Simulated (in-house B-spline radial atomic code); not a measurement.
**At¹⁰⁺: binding energies from hole states**

How much more does a second hole in At¹⁰⁺ cost because of the first?

The numbers are computed with in-house B-spline radial atomic code version 1 (Dirac-Hartree-Fock, average of configuration, Fermi nucleus, basis-set limit), except any that are marked as measured or tabulated.

### Step 1. The atom as given

```
element       : astatine (Z = 85)
charge        : +10
electrons     : 75
configuration : [Xe] 4f14 5d7
Hamiltonian   : Dirac-Coulomb
nucleus       : Fermi, rms radius 5.539 fm
```

The outer shells:

[Xe] 4f14 5d7
```
[Xe] core
4f [↑↓][↑↓][↑↓][↑↓][↑↓][↑↓][↑↓]
5d [↑↓][↑↓][↑ ][↑ ][↑ ]
```

The boxes draw the filling by Hund's rule, which heavy ions in jj coupling don't follow; these runs average over all states of the configuration.

Settings, as recorded:

```ini
Z = 85
electrons = 75.0
configuration = [Xe] 4f14 5d7
hamiltonian = dirac
method = hf
spin_polarised = False
nucleus = fermi
rms_radius = 5.539118752509976
mass_number = 210
atomic_mass = 209.987147423
speed_of_light = 137.035999084
```

This reference run was done before. Its total energy is -22882.105654 hartree, and its levels are (the highest eight at most):

```tsv
orbital	occupation	energy (eV)	<r> (bohr)
4d5/2	6	-681.82	0.4094
4f5/2	6	-383.49	0.4115
4f7/2	8	-376.79	0.4171
5s1/2	2	-362.81	0.7849
5p1/2	2	-308.87	0.8229
5p3/2	4	-276.45	0.8928
5d3/2	2.8	-197.36	1.009
5d5/2	4.2	-192.60	1.034
```

Single holes known from earlier runs (ΔSCF): 1s 96452.4 eV, 4d3/2 701.08 eV, 4d5/2 673.25 eV, 5s 361.01 eV, 5d 193.58 eV.

### Step 2. The 4d5/2 and 5s holes

In configurations, a minus sign after the shell means j = l − 1/2 and a plus sign j = l + 1/2; the count of electrons follows.

The settings differ from step 1 so:

```diff
@@ -1,4 +1,4 @@
 Z = 85
-electrons = 75.0
-configuration = [Xe] 4f14 5d7
+electrons = 73.0
+configuration = 1s2 2s2 2p6 3s2 3p6 3d10 4s2 4p6 4d-4 4d+5 4f14 5s1 5p6 5d7
 hamiltonian = dirac
```

Results of the run (chosen fields of its result record, rounded):

```text
status: converged
iterations: 9
energy [hartree]: {"total": -22842.9764723, "kinetic": 26927.0791341, "nuclear": -57481.5284564, "coulomb": 8104.44600397, "exact_exchange": -392.973153998}
breit [hartree]: {"gaunt": 31.4652, "retardation": -3.331322, "frequency_dependence": -0.6764122}
qed [hartree]: {"self_energy": 24.25473, "uehling": -5.398967, "wichmann_kroll": 0.2607145}
recoil [hartree]: 0.03523352
total_with_corrections [hartree]: -22796.3672977
orbitals [hartree, bohr; first row names the columns]:
  - ["name", "occ", "eps", "<r>"]
  - ["1s1/2", 2.0, -3551.1301, 0.015288]
  - ["2s1/2", 2.0, -656.82653, 0.063555]
  - ["2p1/2", 2.0, -630.92151, 0.052026]
  - ["2p3/2", 4.0, -535.19073, 0.06128]
  - ["3s1/2", 2.0, -169.58676, 0.16501]
  - ["3p1/2", 2.0, -157.93532, 0.15586]
  - ["3p3/2", 4.0, -136.07365, 0.17255]
  - ["3d3/2", 4.0, -117.3198, 0.14979]
  - ["3d5/2", 6.0, -112.72067, 0.15501]
  - ["4s1/2", 2.0, -47.810705, 0.36205]
  - ["4p1/2", 2.0, -42.721306, 0.36185]
  - ["4p3/2", 4.0, -37.035669, 0.39455]
  - ["4d3/2", 4.0, -28.781096, 0.39579]
  - ["4d5/2", 5.0, -27.709557, 0.40415]
  - ["4f5/2", 6.0, -16.765758, 0.40475]
  - ["4f7/2", 8.0, -16.436981, 0.4102]
  - ["5s1/2", 1.0, -15.492092, 0.76747]
  - ["5p1/2", 2.0, -13.327584, 0.80204]
  - ["5p3/2", 4.0, -12.047873, 0.86789]
  - ["5d3/2", 2.8, -9.0879848, 0.96133]
  - ["5d5/2", 4.2, -8.8780988, 0.98685]
sum_r [bohr^k]: {"-1": 676.3298, "1": 28.38766, "2": 19.22323}
energy_minus_base [hartree]: 39.1291813
energy_minus_base_with_corrections [hartree]: 39.0843476
```

Wall time 1.3 s (1 thread, shared host).

energy_minus_base is the energy less that of the reference run.

### Step 3. The 4d3/2 and 5d holes

The settings differ from step 2 so:

```diff
@@ -2,3 +2,3 @@
 electrons = 73.0
-configuration = 1s2 2s2 2p6 3s2 3p6 3d10 4s2 4p6 4d-4 4d+5 4f14 5s1 5p6 5d7
+configuration = 1s2 2s2 2p6 3s2 3p6 3d10 4s2 4p6 4d-3 4d+6 4f14 5s2 5p6 5d6
 hamiltonian = dirac
```

Results of the run:

```text
status: converged
iterations: 9
energy [hartree]: {"total": -22848.2860768, "kinetic": 26934.7549139, "nuclear": -57504.6128786, "coulomb": 8115.63383941, "exact_exchange": -394.061951408}
breit [hartree]: {"gaunt": 31.4602, "retardation": -3.33214, "frequency_dependence": -0.6768116}
qed [hartree]: {"self_energy": 24.27871, "uehling": -5.403715, "wichmann_kroll": 0.2609334}
recoil [hartree]: 0.03525496
total_with_corrections [hartree]: -22801.6636388
orbitals [hartree, bohr; first row names the columns]:
  - ["name", "occ", "eps", "<r>"]
  - ["1s1/2", 2.0, -3550.9552, 0.015288]
  - ["2s1/2", 2.0, -656.69161, 0.063553]
  - ["2p1/2", 2.0, -630.72822, 0.052024]
  - ["2p3/2", 4.0, -535.07332, 0.061281]
  - ["3s1/2", 2.0, -169.4464, 0.16498]
  - ["3p1/2", 2.0, -157.76667, 0.15585]
  - ["3p3/2", 4.0, -135.92761, 0.17256]
  - ["3d3/2", 4.0, -117.09885, 0.14998]
  - ["3d5/2", 6.0, -112.60423, 0.15483]
  - ["4s1/2", 2.0, -47.67327, 0.36165]
  - ["4p1/2", 2.0, -42.372033, 0.36194]
  - ["4p3/2", 4.0, -36.96359, 0.39468]
  - ["4d3/2", 3.0, -28.587657, 0.39383]
  - ["4d5/2", 6.0, -27.5554, 0.40647]
  - ["4f5/2", 6.0, -16.489502, 0.40542]
  - ["4f7/2", 8.0, -16.353511, 0.41044]
  - ["5s1/2", 2.0, -15.325156, 0.76966]
  - ["5p1/2", 2.0, -13.275944, 0.80354]
  - ["5p3/2", 4.0, -12.016781, 0.86827]
  - ["5d3/2", 2.4, -9.0145642, 0.96902]
  - ["5d5/2", 3.6, -8.8343973, 0.98743]
sum_r [bohr^k]: {"-1": 676.6015, "1": 28.22973, "2": 18.89477}
energy_minus_base [hartree]: 33.8195769
energy_minus_base_with_corrections [hartree]: 33.7880065
```

Wall time 1.3 s (1 thread, shared host).

### Step 4. The 1s and 1s holes

The settings differ from step 3 so:

```diff
@@ -2,3 +2,3 @@
 electrons = 73.0
-configuration = 1s2 2s2 2p6 3s2 3p6 3d10 4s2 4p6 4d-3 4d+6 4f14 5s2 5p6 5d6
+configuration = 2s2 2p6 3s2 3p6 3d10 4s2 4p6 4d10 4f14 5s2 5p6 5d7
 hamiltonian = dirac
```

Results of the run:

```text
status: converged
iterations: 10
energy [hartree]: {"total": -15737.0070984, "kinetic": 17843.4279508, "nuclear": -40836.5378677, "coulomb": 7588.69015801, "exact_exchange": -332.587339529}
breit [hartree]: {"gaunt": 10.6307, "retardation": -1.057419, "frequency_dependence": -0.04402066}
qed [hartree]: {"self_energy": 5.763471, "uehling": -1.044876, "wichmann_kroll": 0.05044508}
recoil [hartree]: 0.02831357
total_with_corrections [hartree]: -15722.680482
orbitals [hartree, bohr; first row names the columns]:
  - ["name", "occ", "eps", "<r>"]
  - ["2s1/2", 2.0, -683.60591, 0.06243]
  - ["2p1/2", 2.0, -666.2614, 0.050576]
  - ["2p3/2", 4.0, -562.36035, 0.059879]
  - ["3s1/2", 2.0, -177.29438, 0.16146]
  - ["3p1/2", 2.0, -167.23606, 0.1513]
  - ["3p3/2", 4.0, -143.38965, 0.16804]
  - ["3d3/2", 4.0, -124.39618, 0.1453]
  - ["3d5/2", 6.0, -119.30783, 0.15044]
  - ["4s1/2", 2.0, -49.833169, 0.35305]
  - ["4p1/2", 2.0, -44.970178, 0.3507]
  - ["4p3/2", 4.0, -38.850816, 0.38351]
  - ["4d3/2", 4.0, -30.197308, 0.38314]
  - ["4d5/2", 6.0, -29.009881, 0.39377]
  - ["4f5/2", 6.0, -17.480411, 0.39058]
  - ["4f7/2", 8.0, -17.1909, 0.39602]
  - ["5s1/2", 2.0, -15.84539, 0.75136]
  - ["5p1/2", 2.0, -13.842987, 0.77909]
  - ["5p3/2", 4.0, -12.453016, 0.84486]
  - ["5d3/2", 2.8, -9.3064971, 0.93694]
  - ["5d5/2", 4.2, -9.0861837, 0.96015]
sum_r [bohr^k]: {"-1": 480.4448, "1": 28.69183, "2": 18.98984}
energy_minus_base [hartree]: 7145.09856
energy_minus_base_with_corrections [hartree]: 7112.77116
```

It took 1.3 s on 1 thread, shared host.

### Step 5. Results

| two holes | ΔSCF (eV) | less the two single holes (eV) |
| --- | --- | --- |
| 4d5/2 and 5s | 1064.76 | 30.49 |
| 4d3/2 and 5d | 920.28 | 25.62 |
| 1s and 1s | 194428.0 | 1523.17 |

Two holes cost more than the sum of each, because the second electron leaves a more charged ion. The excess runs from 25.6 eV (4d3/2 and 5d) to 1523.2 eV (1s and 1s); it tends to be largest where both holes are compact. Two partly filled shells share a symmetry and can mix in the average, which may lower the energy, in these hole states: 4d5/2 and 5s; 4d3/2 and 5d; 4d3/2; 4d5/2. Values are for the free ion, measured from the vacuum level.
